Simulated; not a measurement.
# Ba2MgH6: normal modes, part 3 of 3

The task, for Ba2MgH6: relax the cell and get the zone-centre phonons.

DFT PBEsol, scalar-relativistic, plane waves, PAW. The steps go on from the part before.

### Step 4. The reference: the undisturbed cell on the scan's mesh

Contents of input.yaml:

```yaml
crystal:
  lattice:
    - [5.610560465, 0.0, 0.0]
    - [-2.8052802325, 4.8588878921, 0.0]
    - [0.0, 0.0, 4.4544592608]
  atoms:
    - { symbol: Ba, position: [0.6666666667, 0.3333333333, 0.2671499613] }
    - { symbol: Ba, position: [0.3333333333, 0.6666666667, 0.7328500387] }
    - { symbol: Mg, position: [0.0, 0.0, 0.0] }
    - { symbol: H, position: [0.8263018147, 0.6526036294, 0.7728505846] }
    - { symbol: H, position: [0.8263018147, 0.1736981853, 0.7728505846] }
    - { symbol: H, position: [0.3473963706, 0.1736981853, 0.7728505846] }
    - { symbol: H, position: [0.1736981853, 0.3473963706, 0.2271494154] }
    - { symbol: H, position: [0.1736981853, 0.8263018147, 0.2271494154] }
    - { symbol: H, position: [0.6526036294, 0.8263018147, 0.2271494154] }
basis:
  ecutwfc: 420
kpoints:
  mp_grid: { grid: [6, 6, 6] }
hamiltonian:
  xc: pbesol
scf:
  occupations: { method: gaussian, width: 0.05 }
output:
  forces: true
  stress: true
  eigenvalues: true
```

The run is started by

```bash
> dft run input.yaml --threads 2 --pin off --max-ram 5120MiB --backend cpu --events-out ev --progress --plain --runs-dir out
```

Log:

```text
Warning: RAYON_NUM_THREADS=2 ignored (pool sized by the plan → 2); use --threads N
Engine: dft, aarch64-unknown-linux-gnu
Pseudopotentials: kind: paw
Pseudopotential: Ba, paw, valence charge 10, recommended cutoff 420 eV (normal), Ba.paw
Pseudopotential: Mg, paw, valence charge 10, recommended cutoff 420 eV (normal), Mg.paw
Pseudopotential: H, paw, valence charge 1, recommended cutoff 420 eV (normal), H.paw
Functional definition: PBEsol
  exchange = pbesol_x
  correlation = pbesol_c
Crystal: 9 atoms, lattice volume = 121.433 Å³
Basis set: ecut = 420 eV, 2379 PW (Γ), exchange–correlation on 80×80×60 points (8 copies of the dense FFT grid, shifted against one another)
Bands: 27, of which v1, the nominal top of the filled ones, is band 18 counted from 1 (17 counted from 0)
Symmetry: 12 space group operations
Space group: P-3m1 (ITA 164), of the structure as read, at distance tolerance 5.0e-5 Å
k-points: 34 of 216
Non-local potential: Ba, projectors of the file, l = 0: 3, l = 1: 2, l = 2: 2, l = 3: 2
Non-local potential: Mg, projectors of the file, l = 0: 3, l = 1: 2, l = 2: 1
Non-local potential: H, projectors of the file, l = 0: 2, l = 1: 1
PAW form: soft (Blöchl's): semilocal exchange-correlation on the pseudo side does not see the compensation charge
PAW frozen core: Ba, regenerated for the run's functional, and the local potential with it (the file was generated under x = pbe(κ = 0.804, μ = 0.2195149727645171), c = pbe(β = 0.06672455060314922))
PAW frozen core: Mg, regenerated for the run's functional, and the local potential with it (the file was generated under x = pbe(κ = 0.804, μ = 0.2195149727645171), c = pbe(β = 0.06672455060314922))
PAW one-centre angular grid: Ba, 194 points (default); XC on 64 Gauss nodes
PAW one-centre angular grid: Mg, 110 points (default); XC on 64 Gauss nodes
PAW one-centre angular grid: H, 110 points (default); XC on 64 Gauss nodes
Initial density: superposition of atomic densities (neutral atoms: chi_scale 0, normalization atom), corrected by the library's trained network
Initial wavefunctions: pseudopotential atomic-orbital guess
Functional: x = pbesol(κ = 0.804, μ = 0.12345679012345678), c = pbesol(β = 0.046)
SCF iter   1: F=—  HF=-13735.607855 eV  |F-HF|=—  |Δ(HF+E_count)|=         —  Δρ=7.84e-3  dr2=6.61e-2  ethr=1.77e-3  ⟨swp⟩=9.0  Hψ=5570  notcnv=0  defer=3
preconditioner: auto → Resta (q_TF=auto, 2.228 Å⁻¹)  ε∞=2.9  [insulator: Δε(μ)=2.616 eV  Ē_g=11.841 eV  σ=0.050 eV  W_gap=1.00  n_scr=20 (ndim 8)  ℏωp=16.5 eV  f_vac=0.000  D(μ)=0.00/eV (n_scr^D=0)  ε∞_Penn≈2.9]
SCF iter   2: F=—  HF=-13735.588622 eV  |F-HF|=—  |Δ(HF+E_count)|=   1.92e-2  Δρ=3.40e-3  dr2=1.32e-2  ethr=1.84e-4  ⟨swp⟩=2.7  Hψ=1676  notcnv=0  defer=113
SCF iter   3: F=—  HF=-13735.584909 eV  |F-HF|=—  |Δ(HF+E_count)|=   3.71e-3  Δρ=3.26e-4  dr2=1.15e-4  ethr=3.66e-5  ⟨swp⟩=2.0  Hψ=1050  notcnv=0  defer=79
automatic band count: iteration 3 solves 26 bands in place of 27: the levels show a gap, and the empty bands left out lie too high to hold charge; the band table lists the bands solved (type scf.n_extra_bands for more)
SCF iter   4: F=—  HF=-13735.584907 eV  |F-HF|=—  |Δ(HF+E_count)|=   1.65e-6  Δρ=1.08e-4  dr2=1.26e-5  ethr=3.20e-7  ⟨swp⟩=2.1  Hψ=1408  notcnv=0  defer=79
SCF iter   5: F=—  HF=-13735.584922 eV  |F-HF|=—  |Δ(HF+E_count)|=   1.51e-5  Δρ=1.58e-5  dr2=4.13e-7  ethr=3.50e-8  ⟨swp⟩=2.0  Hψ=1129  notcnv=0  defer=79
SCF iter   6: F=-13735.584923 eV  HF=-13735.584923 eV  |F-HF|=7.50e-9  |Δ(HF+E_count)|=   2.56e-7  Δρ=2.79e-6  dr2=1.28e-8  ethr=2.78e-10  ⟨swp⟩=11.3  Hψ=4618  notcnv=0
SCF 1 converged in 6 iterations: F = -13735.584923 eV  dr2 = 1.28e-8
SCF converged after 6 iterations
Free energy (F): -13735.584923 eV
Harris-Foulkes:  -13735.584923 eV  (|F-HF|=7.50e-9)
Internal energy: -13735.584923 eV  (E = F + TS)
E sigma→0 (E₀):  -13735.584923 eV
Fermi energy:    7.163227 eV
--- Per-component energies (eV) ---
  E_band       = -446.024723
  E_kinetic    = 494.812094
  E_local      = -2311.046234  (includes V_loc(G=0)·N_el)
  E_nonlocal   = 220.310720
  E_hartree    = 816.695865
  E_xc         = -417.624835
  E_vxc        = -380.459715  (∫ρ·V_xc dr)
  E_paw        = -10564.280400  (= ΣΔE_a)
  E_vpaw       = -103.027683  (= ΣTr[D̂ρ^β])
  E_aug_tail   = -0.006956  (compensation charges beyond the density's cutoff)
  E_ewald      = -1974.806906
  E_core_change = 0.361729  (= ΣΔE_core)
  E_smearing   = -0.000000  (= −TS)
  E_closure    = 0.000000  (closes the sum)
  Σ components = -13735.584923   (vs F -13735.584923, Δ=0.00e0)
--- Forces (eV/Å), atoms counted from 1 ---
  atom   1  Ba     0.00000000    -0.00000000     0.00330450
  atom   2  Ba     0.00000000     0.00000000    -0.00330450
  atom   3  Mg    -0.00000000     0.00000000     0.00000000
  atom   4  H     -0.00000000    -0.00068413    -0.00259270
  atom   5  H     -0.00059247     0.00034207    -0.00259270
  atom   6  H      0.00059247     0.00034207    -0.00259270
  atom   7  H      0.00000000     0.00068413     0.00259270
  atom   8  H      0.00059247    -0.00034207     0.00259270
  atom   9  H     -0.00059247    -0.00034207     0.00259270
  max |Σ_I F_I| component: 1.84e-18 eV/Å
--- Stress (GPa, compression-positive) ---
       -0.015704       0.000000      -0.000000
        0.000000      -0.015704       0.000000
       -0.000000      -0.000000      -0.006754
  P = ⅓ Tr σ = -0.0127 GPa (-0.127 kbar)
--- Band table (eV; the first three rows and the last of 34) ---
  k-point 0: bands = ["-67.6498", "-34.6028", "-34.5907", "-34.5907", "-20.4356", "-20.2226", "-5.9772", "-5.9772", "-5.7225", "-5.3777", "-5.3777", "-5.1582", "0.6303", "3.3347", "3.6552", "3.6552", "5.7383", "5.7383", "8.5183", "9.7442", "9.7442", "11.2534", "11.2534", "11.4936", "11.5375", "12.2033"]
  k-point 1: bands = ["-67.6498", "-34.6029", "-34.5907", "-34.5907", "-20.4179", "-20.2317", "-5.9273", "-5.9273", "-5.7934", "-5.4006", "-5.4006", "-5.3217", "0.9464", "3.4732", "3.6047", "3.6047", "5.3263", "5.3263", "8.9279", "9.9721", "9.9721", "10.1575", "11.9069", "11.9069", "12.3629", "12.3629"]
  k-point 2: bands = ["-67.6498", "-34.6030", "-34.5907", "-34.5907", "-20.3732", "-20.2591", "-5.9049", "-5.8000", "-5.8000", "-5.6431", "-5.4742", "-5.4742", "1.6872", "3.4960", "3.5721", "3.5721", "4.5858", "4.5858", "9.9315", "10.0418", "10.5918", "10.5918", "12.4081", "12.4081", "12.8171", "12.8171"]
  k-point 33: bands = ["-67.6498", "-34.6030", "-34.5907", "-34.5907", "-20.3088", "-20.3088", "-6.2596", "-6.2596", "-5.7863", "-5.6488", "-5.2346", "-5.2346", "2.5393", "3.8620", "3.8620", "3.8729", "4.8094", "4.8094", "9.3284", "9.3916", "10.3696", "10.3696", "10.7201", "10.7201", "12.4934", "12.4934"]
```

Run time: 3.6 s. Hardware: 2 threads of Arm Neoverse V1, shared host; peak memory 0.41 GiB.

Reference values: F = -13735.5849 eV; pressure -0.01 GPa; largest force 0.003 eV/Å; gap on the mesh 2.71 eV.

### Step 5. Changing settings: xc revpbe, ecutwfc left out

Edit input.yaml of step 4 so:

```diff
@@ -15,4 +15,2 @@
     - { symbol: H, position: [0.6526036294, 0.8263018147, 0.2271494154] }
-basis:
-  ecutwfc: 420
 kpoints:
@@ -20,3 +18,3 @@
 hamiltonian:
-  xc: pbesol
+  xc: revpbe
 scf:
@@ -25,3 +23,3 @@
   forces: true
+  eigenvalues: true
   stress: true
-  eigenvalues: true
```

The run is started by

```bash
> dft run input.yaml --threads 2 --pin off --max-ram 5120MiB --backend cpu --events-out ev --progress --plain --runs-dir out
```

Log (excerpt; [...] marks lines left out):

```text
Warning: RAYON_NUM_THREADS=2 ignored (pool sized by the plan → 2); use --threads N
[...]
[... 4 set-up lines as earlier in the session ...]
Functional definition: revPBE
[...]
Crystal: 9 atoms, lattice volume = 121.433 Å³
[...]
  atom   5  H      0.04855849    -0.02803526     0.00304270
  atom   6  H     -0.04855849    -0.02803526     0.00304270
  atom   7  H     -0.00000000    -0.05607052    -0.00304270
  atom   8  H     -0.04855849     0.02803526    -0.00304270
[...]
--- Stress (GPa, compression-positive) ---
        3.343426       0.000000       0.000000
       -0.000000       3.343426      -0.000000
        0.000000      -0.000000       3.248026
  P = ⅓ Tr σ = 3.3116 GPa (33.116 kbar)
--- Band table (eV; the first three rows and the last of 34) ---
[... band rows left out ...]
[...]
```

Wall time 3.7 s (2 threads of Arm Neoverse V1, shared host); peak memory 0.42 GiB.

| run | ending | energy change | pressure (GPa) | gap (eV) | force (eV/Å) | cycles | time |
| --- | --- | --- | --- | --- | --- | --- | --- |
| step 4 | converged | - | 0.0 | 2.71 | 0.00 | 6 | 3.6 s |
| variant | converged | not comparable | 3.3 | 3.06 | 0.06 | 6 | 3.7 s |

Total energies don't compare across a change of functional; the pressure goes from 0.0 to 3.3 GPa, the gap on the mesh goes from 2.71 to 3.06 eV and the largest force goes from 0.00 to 0.06 eV/Å. At this fixed cell a higher pressure means that this functional prefers a larger volume than the reference.

### Step 6. Harmonic modes of this cell

Edit input.yaml of step 4 so:

```diff
@@ -24,4 +24,8 @@
 output:
-  forces: true
-  stress: true
   eigenvalues: true
+phonons:
+  method: fd
+  supercell: [1, 1, 1]
+  amplitude: 0.02
+  eigenvectors: true
+  dielectric: false
```

The run is started by

```bash
> dft run input.yaml --threads 2 --pin off --max-ram 5120MiB --backend cpu --events-out ev --progress --plain --runs-dir out
```

Log (excerpt; [...] marks lines left out):

```text
Warning: RAYON_NUM_THREADS=2 ignored (pool sized by the plan → 2); use --threads N
[...]
[... 5 set-up lines as earlier in the session ...]
[...]
Crystal: 9 atoms, lattice volume = 121.433 Å³
[...]
  ASR residual per site (eV/Å²): 1.00e-3 1.00e-3 3.73e-3 9.88e-4 9.88e-4 9.88e-4 9.88e-4 9.88e-4 9.88e-4
  Γ frequencies (cm⁻¹): 0.00 0.00 0.00 101.57 106.12 106.12 170.75 248.53 248.53 462.00 573.38 573.38 605.82 605.82 619.68 651.24 722.58 722.58 747.39 747.39 812.47 961.09 961.09 1060.68 1072.96 1072.96 1195.84
  density of states and harmonic sums: on the 13×13×14 q-mesh, interpolated from the force constants of a 1×1×1 supercell (no non-analytic term)
  largest difference from the sums on the solved wave vectors: F 6.18e-1 eV, S 8.77e-4 and C_V 2.58e-4 eV/K
[...]
```

It took 68 s on 2 threads of Arm Neoverse V1, shared host; peak memory 0.6 GiB.

Wavenumbers in cm⁻¹, from the file of eigenvectors (i: imaginary; no LO–TO term): 1: 0, 2: 0, 3: 0, 4: 102, 5: 106, 6: 106, 7: 171, 8: 249, 9: 249, 10: 462, 11: 573, 12: 573, 13: 606, 14: 606, 15: 620, 16: 651, 17: 723, 18: 723, 19: 747, 20: 747, 21: 812, 22: 961, 23: 961, 24: 1061, 25: 1073, 26: 1073, 27: 1196. Three modes near zero are the rigid translations.

### Step 7. Summary of results

What follows sums up all 3 parts. Changes of volume or cell count from the first structure of part 1.

| quantity | value |
| --- | --- |
| relaxed cell | a = 5.611 Å, b = 5.611 Å, c = 4.454 Å, α = 90.00°, β = 90.00°, γ = 120.00° |
| space group (0.01 Å) | P-3m1 (No. 164) |
| volume | 13.49 Å³/atom |
| formation energy (elements from runs with the same settings, not shown) | -0.52 eV/atom |
| modes | 27 from 0 to 1196 cm⁻¹ |
| step 5, run with xc revpbe, ecutwfc left out (against step 4) | converged; the pressure goes from 0.0 to 3.3 GPa; the gap on the mesh goes from 2.71 to 3.06 eV |

**Reading.** The relaxed volume is 5.5 % smaller than at the start. The cell is stable against its own zone-centre modes, which says nothing of other wave vectors.

These are semilocal Kohn-Sham gaps, which aren't the measured quantity. Such gaps usually fall short of the measured ones.
